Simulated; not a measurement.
# C: relaxation, part 4 of 4

Aim: relax C.

DFT PBE, scalar-relativistic, plane waves, PAW. Earlier steps stand in the parts before.

### 5 Second relaxation

The input, input.yaml:

```yaml
crystal:
  lattice:
    - [1.2332640358, -2.1360118154, 0.0]
    - [1.2332640358, 2.1360118154, 0.0]
    - [0.0, 0.0, 8.5840287444]
  atoms:
    - { symbol: C, position: [0.0833320313, 0.9166679687, 0.7499659957] }
    - { symbol: C, position: [0.5833320313, 0.4166679687, 0.2500340043] }
    - { symbol: C, position: [0.9166679687, 0.0833320313, 0.2500340043] }
    - { symbol: C, position: [0.4166679687, 0.5833320313, 0.7499659957] }
basis:
  ecutwfc: 420
kpoints:
  mp_grid: { grid: [21, 21, 6] }
hamiltonian:
  xc: pbe
  pseudopotentials: { kind: paw, paw: { folder: soft_1 } }
scf:
  occupations: { method: gaussian, width: 0.1 }
output:
  forces: true
  stress: true
  eigenvalues: true
relax:
  adjacent_minimum: "off"
  f_tol: 0.005
  max_steps: 80
  cell: { stress_tol: 0.05 }
```

On the command line:

```console
$ dft run input.yaml --threads 4 --pin off --max-ram 12288MiB --backend cpu --events-out ev --progress --plain --runs-dir out
```

What it wrote, cut to the lines that bear on the results:

```text
Warning: RAYON_NUM_THREADS=4 ignored (pool sized by the plan → 4); use --threads N
[...]
Pseudopotentials: kind: paw
Pseudopotential: C, paw, valence charge 4, recommended cutoff 420 eV (normal), <dir>
Functional definition: PBE
[...]
Crystal: 4 atoms, lattice volume = 45.225 Å³
Basis set: ecut = 420 eV, 839 PW (Γ), exchange–correlation on 36×36×120 points (8 copies of the dense FFT grid, shifted against one another)
[...]
  cell:  # Å, volume = 45.2252 Å³
    - [1.2332640358, -2.1360118154, 0.0]
    - [1.2332640358, 2.1360118154, 0.0]
    - [0.0, 0.0, 8.5840287444]
  atoms:
    - { symbol: C, position: [0.0833320313, 0.9166679687, 0.7499659957] }
    - { symbol: C, position: [0.5833320313, 0.4166679687, 0.2500340043] }
    - { symbol: C, position: [0.9166679687, 0.0833320313, 0.2500340043] }
    - { symbol: C, position: [0.4166679687, 0.5833320313, 0.7499659957] }
```

It took 10 s on 4 threads of Arm Neoverse V1, shared host; peak memory 0.54 GiB.

Relaxation path:

```csv
step,energy from step 1 (eV/cell),largest force component (eV/Å),pressure (GPa),volume (Å³)
1,0.0000,0.0001,0.01,45.23
2,0.0000,0.0001,0.01,45.23
```

Step 1 is the start. Step 2 repeats the geometry before it on a plane-wave basis chosen anew for that cell, so its energy need not be comparable with the rows above.

Lengths and angles in the start's conventional setting:

|  | before | after | change |
| --- | --- | --- | --- |
| a (Å) | 2.467 | 2.467 | 0.0 % |
| b (Å) | 4.272 | 4.272 | 0.0 % |
| c (Å) | 8.584 | 8.584 | 0.0 % |
| volume (Å³/atom) | 11.31 | 11.31 | 0.0 % |
| shortest distance (Å) | 1.424 | 1.424 | 0.0 % |
| space group (0.01 Å) | Fmmm | Fmmm | same |

Forces and stress were held to the start's 8 operations: a distortion of lower symmetry was not tested.

### 6 Results

What follows sums up all 4 parts. Changes of volume or cell count from the first structure of part 1.

```
                                                   quantity                                                                      value
                                relaxed cell (conventional)  a = 2.467 Å, b = 4.272 Å, c = 8.584 Å, α = 90.00°, β = 90.00°, γ = 90.00°
                                       space group (0.01 Å)                                                              Fmmm (No. 69)
                                                     volume                                                              11.31 Å³/atom
                                            gap on the mesh                                                               none (metal)
step 4, run with xc rpbe, ecutwfc left out (against step 3)                    converged; the final volume goes from 45.23 to 51.08 Å³
```

Relaxation raised the volume by 20.7 %. The shape changed too: the edges of the input's cell moved by +0.4, +0.4, +19.7 %. One edge grew alone, across layers that this level holds without a dispersion term. Layers here are held mostly by dispersion, which this level lacks, so their spacing and the stiffness across them are unreliable there.
